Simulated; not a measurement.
# V3O5: a trial structure relaxed

Where does V3O5 go from the start given, structure listed in a database for this formula (P-1, No. 2)?

Computed with an electronic-structure code (DFT r2SCAN, scalar-relativistic, plane waves, PAW, unless a step's input says otherwise).

### Step 1. Starting point

The structure is triclinic, space group P-1 (No. 2). Conventional cell: a = 5.189 Å, b = 5.703 Å, c = 7.096 Å, α = 109.41°, β = 90.57°, γ = 116.52°. V (site symmetry 1) is surrounded by 6 O at 1.78 to 2.19 Å. Around V (site symmetry 1) lie 6 O at 1.93 to 2.14 Å. Around V (site symmetry -1) lie 6 O at 2.04 to 2.07 Å. Around V (site symmetry -1) lie 6 O at 2.00 to 2.09 Å. O (site symmetry 1) has 4 V at 2.04 to 2.14 Å as nearest neighbours. Around O (site symmetry 1) lie 3 V at 1.78 to 2.07 Å. Around O (site symmetry 1) lie 3 V at 1.93 to 2.00 Å. Around O (site symmetry 1) lie 4 V at 1.98 to 2.19 Å. Only part of the 9 independent sites is listed.

As a file:

```
V O
1.0
     5.18906    0.00000    0.00000
    -2.54667    5.10228    0.00000
    -0.07100   -2.67038    6.57384
V O
6 10
Direct
  0.63225 0.76239 0.22299
  0.62845 0.75875 0.72052
  0.36775 0.23761 0.77701
  0.37155 0.24125 0.27948
  0.00000 0.50000 0.50000
  0.00000 0.50000 0.00000
  0.19396 0.49093 0.74705
  0.80604 0.50907 0.25295
  0.05346 0.89714 0.66673
  0.34700 0.87206 0.16151
  0.94654 0.10286 0.33327
  0.65300 0.12794 0.83849
  0.72870 0.66233 0.94788
  0.41916 0.65419 0.43763
  0.27130 0.33767 0.05212
  0.58084 0.34581 0.56237
```

### Step 2. Quick check of gap, pressure and forces

File input.yaml:

```yaml
crystal:
  lattice:
    - [5.1890607703, 0.0, 0.0]
    - [-2.5466695087, 5.1022797893, 0.0]
    - [-0.0710032524, -2.6703766702, 6.5738420661]
  atoms:
    - { symbol: V, position: [0.632249, 0.762387, 0.22299], spin: 2.0 }
    - { symbol: V, position: [0.628452, 0.758754, 0.720518], spin: 2.0 }
    - { symbol: V, position: [0.367751, 0.237613, 0.77701], spin: 2.0 }
    - { symbol: V, position: [0.371548, 0.241246, 0.279482], spin: 2.0 }
    - { symbol: V, position: [0.0, 0.5, 0.5], spin: 2.0 }
    - { symbol: V, position: [0.0, 0.5, 0.0], spin: 2.0 }
    - { symbol: O, position: [0.193962, 0.49093, 0.747054] }
    - { symbol: O, position: [0.806038, 0.50907, 0.252946] }
    - { symbol: O, position: [0.053459, 0.897136, 0.666727] }
    - { symbol: O, position: [0.346998, 0.87206, 0.161507] }
    - { symbol: O, position: [0.946541, 0.102864, 0.333273] }
    - { symbol: O, position: [0.653002, 0.12794, 0.838493] }
    - { symbol: O, position: [0.728699, 0.66233, 0.947875] }
    - { symbol: O, position: [0.419157, 0.654189, 0.43763] }
    - { symbol: O, position: [0.271301, 0.33767, 0.052125] }
    - { symbol: O, position: [0.580843, 0.345811, 0.56237] }
basis:
  ecutwfc: 500
kpoints:
  mp_grid: { grid: [4, 4, 4] }
hamiltonian:
  xc: r2scan
scf:
  occupations: { method: gaussian, width: 0.1 }
  lower_state_search: "off"
output:
  forces: true
  stress: true
  eigenvalues: true
  populations: true
magnetization:
  spin_polarized: true
```

Command:

```
dft run input.yaml --threads 4 --pin off --max-ram 10240MiB --backend cpu --events-out ev --progress --plain --runs-dir out
```

Log:

```text
Warning: RAYON_NUM_THREADS=4 ignored (pool sized by the plan → 4); use --threads N
Engine: dft, x86_64-unknown-linux-gnu
Pseudopotentials: kind: paw
Pseudopotential: V, paw, valence charge 13, recommended cutoff 500 eV (meta_gga), V.paw
Pseudopotential: O, paw, valence charge 6, recommended cutoff 500 eV (meta_gga), O.paw
Functional definition: r2SCAN
  parameter k0 = 0.174
  parameter k1 = 0.065
  parameter a1 = 4.9479
  exchange = r2scan_x(k0 = k0, k1 = k1, a1 = a1)
  correlation = r2scan_c
Crystal: 16 atoms, lattice volume = 174.049 Å³
Basis set: ecut = 500 eV, 4447 PW (Γ), exchange–correlation on 160×180×216 points (64 copies of the dense FFT grid, shifted against one another)
Bands: 91, of which v1, the nominal top of the filled ones, is band 69 counted from 1 (68 counted from 0)
Symmetry: 2 space group operations
Space group: P-1 (ITA 2), of the structure as read, at distance tolerance 5.6e-5 Å
Magnetic group: BNS 2.4 (UNI 4), of the structure as read, at distance tolerance 5.6e-5 Å
k-points: 36 of 64
Non-local potential: V, projectors of the file, l = 0: 3, l = 1: 2, l = 2: 3, l = 3: 1
Non-local potential: O, projectors of the file, l = 0: 2, l = 1: 2, l = 2: 1
PAW form: soft (Blöchl's): semilocal exchange-correlation on the pseudo side does not see the compensation charge
PAW frozen core: V, regenerated for the run's functional (the file was generated under x = pbe(κ = 0.804, μ = 0.2195149727645171), c = pbe(β = 0.06672455060314922))
PAW frozen core: O, regenerated for the run's functional (the file was generated under x = pbe(κ = 0.804, μ = 0.2195149727645171), c = pbe(β = 0.06672455060314922))
PAW one-centre angular grid: V, 590 points (default); XC on 160 Gauss nodes
PAW one-centre angular grid: O, 302 points (default); XC on 160 Gauss nodes
Initial density: superposition of atomic densities (chi_scale 0.1, normalization cell, long waves kept (reshape's long-wave potential 0.03 eV rms))
Starting moments: Σ|m| = 12 μB on 6 of 16 sites
Initial wavefunctions: pseudopotential atomic-orbital guess
Functional: x = r2scan, c = r2scan; τ floored in thin density (d = 2e-4 eV/Å³)
SCF iter   1: F=-23196.645322 eV  HF=-23200.947273 eV  |F-HF|=4.30e0  |Δ(HF+E_count)|=         —  Δρ=5.67e-2 (↑5.67e-2 ↓4.48e-2)  dr2=1.15e1  dr2_τ=3.11e-1  dr2_m=1.72e0  M=10.000 μB ∫|m|=12.226 μB  β_m=0.30  ethr=3.10e-3  ⟨swp⟩=5.2  Hψ=22334  notcnv=0
preconditioner: auto → Kerker (q_TF=auto, 2.625 Å⁻¹)  [metal: Δε(μ)=0.002 eV  Ē_g=9.535 eV  σ=0.100 eV  W_gap=0.01  n_scr=52 (ndim 8)  ℏωp=26.7 eV  f_vac=0.000  D(μ)=10.47/eV (n_scr^D=98)]
spin=Collinear: Kerker preconditioning applied to the charge; magnetization (m = ρ↑ − ρ↓) channel mixes plain (no charge-response kernel on spin).
SCF iter   2: F=-23199.901521 eV  HF=-23202.275623 eV  |F-HF|=2.37e0  |Δ(HF+E_count)|=    1.33e0  Δρ=3.84e-2 (↑3.84e-2 ↓3.10e-2)  dr2=6.53e0  dr2_τ=1.15e-1  dr2_m=7.58e-1  M=10.000 μB ∫|m|=11.797 μB  β_m=0.30  ethr=3.10e-3  ⟨swp⟩=2.0  Hψ=8996  notcnv=0  defer=771  κ⁻¹=1.0e0(r=1)
SCF iter   3: F=-23202.765301 eV  HF=-23203.039163 eV  |F-HF|=2.74e-1  |Δ(HF+E_count)|=   7.64e-1  Δρ=3.21e-2 (↑3.21e-2 ↓2.39e-2)  dr2=3.18e0  dr2_τ=6.62e-2  dr2_m=6.16e-1  M=10.000 μB ∫|m|=11.836 μB  β_m=0.30  ethr=3.10e-3  ⟨swp⟩=2.5  Hψ=9959  notcnv=0  defer=747  κ⁻¹=6.6e-2(r=2)
SCF iter   4: F=-23203.717013 eV  HF=-23203.574398 eV  |F-HF|=1.43e-1  |Δ(HF+E_count)|=   5.35e-1  Δρ=2.09e-2 (↑2.09e-2 ↓1.68e-2)  dr2=1.41e0  dr2_τ=2.35e-2  dr2_m=2.80e-1  M=10.000 μB ∫|m|=11.783 μB  β_m=0.30  ethr=2.31e-3  ⟨swp⟩=2.4  Hψ=7489  notcnv=0  defer=746  κ⁻¹=1.2e-2(r=3)
SCF iter   5: F=-23203.462280 eV  HF=-23203.890445 eV  |F-HF|=4.28e-1  |Δ(HF+E_count)|=   3.16e-1  Δρ=1.88e-2 (↑1.88e-2 ↓1.00e-2)  dr2=1.02e0  dr2_τ=1.66e-2  dr2_m=2.01e-1  M=10.000 μB ∫|m|=11.668 μB  β_m=0.30  ethr=1.02e-3  ⟨swp⟩=3.1  Hψ=10662  notcnv=0  defer=769  κ⁻¹=1.1e-2(r=4)
SCF iter   6: F=-23203.959628 eV  HF=-23203.991875 eV  |F-HF|=3.22e-2  |Δ(HF+E_count)|=   1.01e-1  Δρ=1.19e-2 (↑1.19e-2 ↓8.18e-3)  dr2=3.65e-1  dr2_τ=7.12e-3  dr2_m=9.76e-2  M=10.000 μB ∫|m|=11.628 μB  β_m=0.30  ethr=7.36e-4  ⟨swp⟩=2.4  Hψ=7648  notcnv=0  defer=760  κ⁻¹=8.1e-4(r=5)
SCF iter   7: F=-23204.156510 eV  HF=-23204.086983 eV  |F-HF|=6.95e-2  |Δ(HF+E_count)|=   9.51e-2  Δρ=9.92e-3 (↑9.92e-3 ↓6.36e-3)  dr2=1.41e-1  dr2_τ=4.96e-3  dr2_m=8.46e-2  M=10.000 μB ∫|m|=11.621 μB  β_m=0.30  ethr=2.65e-4  ⟨swp⟩=2.1  Hψ=7403  notcnv=0  defer=766  κ⁻¹=4.1e-4(r=6)
SCF iter   8: F=-23203.657367 eV  HF=-23204.189358 eV  |F-HF|=5.32e-1  |Δ(HF+E_count)|=   1.02e-1  Δρ=1.77e-2 (↑1.77e-2 ↓5.34e-3)  dr2=7.20e-1  dr2_τ=8.72e-3  dr2_m=1.58e-1  M=10.000 μB ∫|m|=11.619 μB  β_m=0.30  ethr=1.02e-4  ⟨swp⟩=2.5  Hψ=10905  notcnv=0  defer=780  κ⁻¹=7.7e-5(r=7)
SCF iter   9: F=-23204.059239 eV  HF=-23204.212859 eV  |F-HF|=1.54e-1  |Δ(HF+E_count)|=   2.35e-2  Δρ=1.07e-2 (↑1.07e-2 ↓4.19e-3)  dr2=2.57e-1  dr2_τ=2.13e-3  dr2_m=6.16e-2  M=10.000 μB ∫|m|=11.580 μB  β_m=0.30  ethr=1.02e-4  ⟨swp⟩=2.2  Hψ=8532  notcnv=0  defer=784  κ⁻¹=4.5e-5(r=8)
SCF iter  10: F=-23204.210759 eV  HF=-23204.236365 eV  |F-HF|=2.56e-2  |Δ(HF+E_count)|=   2.35e-2  Δρ=6.66e-3 (↑6.66e-3 ↓3.35e-3)  dr2=8.47e-2  dr2_τ=1.06e-3  dr2_m=2.83e-2  M=10.000 μB ∫|m|=11.547 μB  β_m=0.30  ethr=1.02e-4  ⟨swp⟩=1.6  Hψ=6807  notcnv=0  defer=785  κ⁻¹=4.5e-5(r=8)
[... 15 lines left out ...]
spin-set hold released at iteration 24 (site moments' squared step at or under half its running peak, from the soft ceiling on): the magnetisation degrees of freedom join the quasi-Newton model from the next iteration; the mixer history was flushed
[... 13 lines left out ...]
SCF iter  38: F=-23204.355819 eV  HF=-23204.355817 eV  |F-HF|=2.47e-6  |Δ(HF+E_count)|=   7.45e-6  Δρ=4.12e-5 (↑4.12e-5 ↓3.04e-5)  dr2=3.60e-6  dr2_τ=7.71e-8  dr2_m=1.04e-7  M=10.000 μB ∫|m|=11.112 μB  β_m=1.20  ethr=4.32e-9  ⟨swp⟩=2.1  Hψ=10666  notcnv=0  defer=823  κ⁻¹=5.4e-3(r=8)
SCF iter  39: F=-23204.355823 eV  HF=-23204.355822 eV  |F-HF|=1.22e-6  |Δ(HF+E_count)|=   5.14e-6  Δρ=3.09e-5 (↑3.09e-5 ↓2.05e-5)  dr2=2.07e-6  dr2_τ=3.52e-8  dr2_m=9.63e-8  M=10.000 μB ∫|m|=11.112 μB  β_m=1.20  ethr=2.61e-9  ⟨swp⟩=2.0  Hψ=10730  notcnv=0  defer=823  κ⁻¹=3.7e-3(r=8)
SCF iter  40: F=-23204.355825 eV  HF=-23204.355824 eV  |F-HF|=7.21e-7  |Δ(HF+E_count)|=   2.13e-6  Δρ=2.64e-5 (↑2.64e-5 ↓1.72e-5)  dr2=1.35e-6  dr2_τ=2.06e-8  dr2_m=5.52e-8  M=10.000 μB ∫|m|=11.112 μB  β_m=1.20  ethr=1.50e-9  ⟨swp⟩=2.1  Hψ=10081  notcnv=0  defer=823  κ⁻¹=2.8e-3(r=8)
SCF iter  41: F=-23204.355826 eV  HF=-23204.355826 eV  |F-HF|=7.06e-7  |Δ(HF+E_count)|=   1.72e-6  Δρ=2.29e-5 (↑2.29e-5 ↓1.57e-5)  dr2=9.08e-7  dr2_τ=1.58e-8  dr2_m=3.00e-8  M=10.000 μB ∫|m|=11.112 μB  β_m=1.20  ethr=9.76e-10  ⟨swp⟩=2.1  Hψ=10473  notcnv=0  defer=823  κ⁻¹=1.8e-3(r=8)
SCF iter  42: F=-23204.355828 eV  HF=-23204.355827 eV  |F-HF|=6.21e-7  |Δ(HF+E_count)|=   1.39e-6  Δρ=1.98e-5 (↑1.98e-5 ↓1.35e-5)  dr2=6.16e-7  dr2_τ=1.03e-8  dr2_m=1.99e-8  M=10.000 μB ∫|m|=11.112 μB  β_m=1.20  ethr=6.58e-10  ⟨swp⟩=2.2  Hψ=10577  notcnv=0  defer=821  κ⁻¹=5.5e-3(r=8)
SCF iter  43: F=-23204.355829 eV  HF=-23204.355828 eV  |F-HF|=3.91e-7  |Δ(HF+E_count)|=   1.54e-6  Δρ=1.65e-5 (↑1.65e-5 ↓1.09e-5)  dr2=4.19e-7  dr2_τ=6.53e-9  dr2_m=1.52e-8  M=10.000 μB ∫|m|=11.112 μB  β_m=1.20  ethr=4.47e-10  ⟨swp⟩=2.4  Hψ=10815  notcnv=0  defer=821  κ⁻¹=5.7e-3(r=8)
SCF iter  44: F=-23204.355830 eV  HF=-23204.355829 eV  |F-HF|=2.62e-7  |Δ(HF+E_count)|=   9.95e-7  Δρ=1.35e-5 (↑1.35e-5 ↓8.44e-6)  dr2=2.59e-7  dr2_τ=4.48e-9  dr2_m=1.40e-8  M=10.000 μB ∫|m|=11.112 μB  β_m=1.20  ethr=3.04e-10  ⟨swp⟩=2.5  Hψ=10909  notcnv=0  defer=821  κ⁻¹=4.5e-3(r=8)
SCF iter  45: F=-23204.355830 eV  HF=-23204.355830 eV  |F-HF|=2.01e-7  |Δ(HF+E_count)|=   7.11e-7  Δρ=1.15e-5 (↑1.15e-5 ↓7.36e-6)  dr2=1.92e-7  dr2_τ=3.20e-9  dr2_m=8.12e-9  M=10.000 μB ∫|m|=11.112 μB  β_m=1.20  ethr=1.87e-10  ⟨swp⟩=2.5  Hψ=10786  notcnv=0  defer=821  κ⁻¹=3.6e-3(r=8)
SCF iter  46: F=-23204.355831 eV  HF=-23204.355831 eV  |F-HF|=1.51e-7  |Δ(HF+E_count)|=   4.57e-7  Δρ=9.60e-6 (↑9.60e-6 ↓6.74e-6)  dr2=1.46e-7  dr2_τ=2.47e-9  dr2_m=4.17e-9  M=10.000 μB ∫|m|=11.112 μB  β_m=1.20  ethr=1.39e-10  ⟨swp⟩=2.4  Hψ=10609  notcnv=0  defer=821  κ⁻¹=4.4e-3(r=8)
SCF iter  47: F=-23204.355831 eV  HF=-23204.355831 eV  |F-HF|=6.11e-8  |Δ(HF+E_count)|=   6.49e-7  Δρ=5.19e-6 (↑5.19e-6 ↓4.33e-6)  dr2=5.27e-8  dr2_τ=1.15e-9  dr2_m=1.84e-9  M=10.000 μB ∫|m|=11.112 μB  ethr=7.25e-11  ⟨swp⟩=8.0  Hψ=30854  notcnv=0
SCF 1 converged in 47 iterations: F = -23204.355831 eV  dr2 = 5.27e-8
this state was not tested for a lower state beside it, because the mixer in use, unlike msr1, does not test its closes by its own steps (another_mixer; see scf.mixing.algorithm and scf.lower_state_search)
SCF converged after 47 iterations
Magnetization: 10.0000 μB (74.0000 up, 64.0000 down)
Absolute magnetization: 11.1123 μB (∫|ρ↑−ρ↓|, with the PAW one-centre terms)
Spin contamination: 0.1231 ħ² per cell (⟨S²⟩ above its minimum at these occupations)
Per-site moments (μB) at R_I (Å): [(0.9833173585665177, 0.7354198724588404), (1.4564775363332738, 0.7973619252102583), (0.9833173585665181, 0.7354198724588406), (1.456477536333274, 0.7973619252102586), (1.5685288921140903, 0.8413729652083789), (1.5162970096171196, 0.82374683898213), (-0.027611657957230532, 0.841372965208379), (-0.027611657957230654, 0.8413729652083789), (-0.08669256105114798, 0.7354198724588406), (-0.05629129765324478, 0.7973619252102586), (-0.08669256105114773, 0.7354198724588404), (-0.056291297653244865, 0.7973619252102583), (-0.03263406198848691, 0.8168647124254192), (-0.032445622985379514, 0.8220924500248099), (-0.03263406198848695, 0.8168647124254191), (-0.03244562298537976, 0.8220924500248099)]
Free energy (F): -23204.355831 eV
Harris-Foulkes:  -23204.355831 eV  (|F-HF|=6.11e-8)
Internal energy: -23204.346398 eV  (E = F + TS)
E sigma→0 (E₀):  -23204.351114 eV
Entropy (-TS):   -0.009434 eV (-0.590 meV/atom)
Fermi energy:    10.504985 eV
--- Per-component energies (eV) ---
  E_band       = -1501.470212
  E_kinetic    = 3752.582826
  E_local      = -10551.695272  (includes V_loc(G=0)·N_el)
  E_nonlocal   = 197.192323
  E_hartree    = 4347.525975
  E_xc         = -1487.772225
  E_vxc        = -2151.512412  (∫ρ·V_xc dr)
  E_paw        = -8322.843729  (= ΣΔE_a)
  E_vpaw       = -1583.717840  (= ΣTr[D̂ρ^β])
  E_aug_tail   = 0.011245  (compensation charges beyond the density's cutoff)
  E_vtau       = 140.615714  (kinetic-family band-sum trace: ∫τ·v_τ [+ j·A + Jᵃ·Aᵃ] dr)
  E_ewald      = -11137.433446
  E_core_change = -1.914095  (= ΣΔE_core)
  E_smearing   = -0.009434  (= −TS)
  E_closure    = -0.000000  (closes the sum)
  Σ components = -23204.355831   (vs F -23204.355831, Δ=0.00e0)
--- Forces (eV/Å), atoms counted from 1 ---
  atom   1  V      0.08353394     0.41120090    -0.07963750
  atom   2  V     -0.02498635     0.13622579     0.17561377
  atom   3  V     -0.08353394    -0.41120090     0.07963750
  atom   4  V      0.02498635    -0.13622579    -0.17561377
  atom   5  V      0.00000000     0.00000000     0.00000000
  atom   6  V      0.00000000     0.00000000     0.00000000
  atom   7  O     -0.10345089     0.09798242     0.04616769
  atom   8  O      0.10345089    -0.09798242    -0.04616769
  atom   9  O     -0.02252610    -0.00764059     0.13014421
  atom  10  O     -0.22210497     0.13650833     0.17673908
  atom  11  O      0.02252610     0.00764059    -0.13014421
  atom  12  O      0.22210497    -0.13650833    -0.17673908
  atom  13  O      0.02913901     0.05725588    -0.15972375
  atom  14  O     -0.01900722    -0.38887199     0.30999509
  atom  15  O     -0.02913901    -0.05725588     0.15972375
  atom  16  O      0.01900722     0.38887199    -0.30999509
  max |Σ_I F_I| component: 0.00e0 eV/Å
--- Stress (GPa, compression-positive) ---
      -14.059056      -0.569011      -0.910468
       -0.569116     -12.702083      -0.298935
       -0.910403      -0.298650     -12.103774
  P = ⅓ Tr σ = -12.9550 GPa (-129.550 kbar)
--- Band table (eV; the first three rows and the last of 72) ---
  k-point 0 ↑: bands = ["-58.2672", "-58.2645", "-57.7306", "-57.6975", "-57.6969", "-57.5561", "-31.1679", "-31.1613", "-30.9232", "-30.9158", "-30.8929", "-30.8861", "-30.5538", "-30.5020", "-30.4989", "-30.4771", "-30.4735", "-30.4565", "-30.4218", "-30.3813", "-30.3513", "-30.3371", "-30.3069", "-30.2324", "-10.5412", "-9.4974", "-9.4263", "-9.3336", "-9.2461", "-9.1920", "-9.0629", "-9.0254", "-9.0086", "-8.8624", "3.2649", "3.5561", "3.7516", "3.9118", "3.9267", "4.1278", "4.2459", "4.3722", "4.3804", "4.4577", "4.5912", "4.8810", "5.0801", "5.1012", "5.1745", "5.3921", "5.6618", "5.9158", "5.9179", "6.2477", "6.3316", "6.3695", "6.4790", "6.5732", "6.6932", "7.2044", "7.5591", "7.6965", "7.7091", "7.8122", "9.2833", "9.5424", "9.6735", "9.6792", "9.9231", "9.9845", "10.1143", "10.1703", "10.1984", "10.3545", "10.6316", "10.8413", "10.9974", "11.0767", "11.0769", "11.4720", "11.6845", "11.9687", "12.6764", "12.9362", "12.9390", "13.2328", "13.2622", "13.3552", "13.5765", "13.7549", "14.2714"]
[... 3 lines left out ...]
--- Löwdin populations: 16 sites ---
  site symbol       q [e]    m [muB]
     0      V     11.5789     1.3719
     1      V     11.6350     1.9262
     2      V     11.5789     1.3719
     3      V     11.6350     1.9262
     4      V     11.6340     1.9935
     5      V     11.6340     1.9629
     6      O      6.8260    -0.0369
     7      O      6.8260    -0.0369
     8      O      6.7065    -0.1123
     9      O      6.7593    -0.0753
    10      O      6.7065    -0.1123
    11      O      6.7593    -0.0753
    12      O      6.7953    -0.0441
    13      O      6.8075    -0.0429
    14      O      6.7953    -0.0441
    15      O      6.8075    -0.0429
  spilling = 0.003731 (of n_electrons = 138.000000)
```

Run time: 4.3 min. Hardware: 4 threads of AMD EPYC 7R43 (Zen 3), shared host; peak memory 1.8 GiB.

Site by site:

| atom | moment in the atom's sphere (μB) | Löwdin electrons |
| --- | --- | --- |
| V1 | 0.98 | 11.58 |
| V2 | 1.46 | 11.64 |
| V3 | 0.98 | 11.58 |
| V4 | 1.46 | 11.64 |
| V5 | 1.57 | 11.63 |
| V6 | 1.52 | 11.63 |
| O7 | -0.03 | 6.83 |
| O8 | -0.03 | 6.83 |
| O9 | -0.09 | 6.71 |
| O10 | -0.06 | 6.76 |
| O11 | -0.09 | 6.71 |
| O12 | -0.06 | 6.76 |
| O13 | -0.03 | 6.80 |
| O14 | -0.03 | 6.81 |
| O15 | -0.03 | 6.80 |
| O16 | -0.03 | 6.81 |

The Löwdin counts miss 0.51 of the 138 electrons, which the atomic orbitals do not span, so they are no charges.

From the probe: pressure -13.0 GPa, largest force 0.50 eV/Å, gap on this mesh 0.13 eV. Stress or forces are large, so a loose relaxation on a coarse mesh comes first.

(Continued in part 2 of 3.)
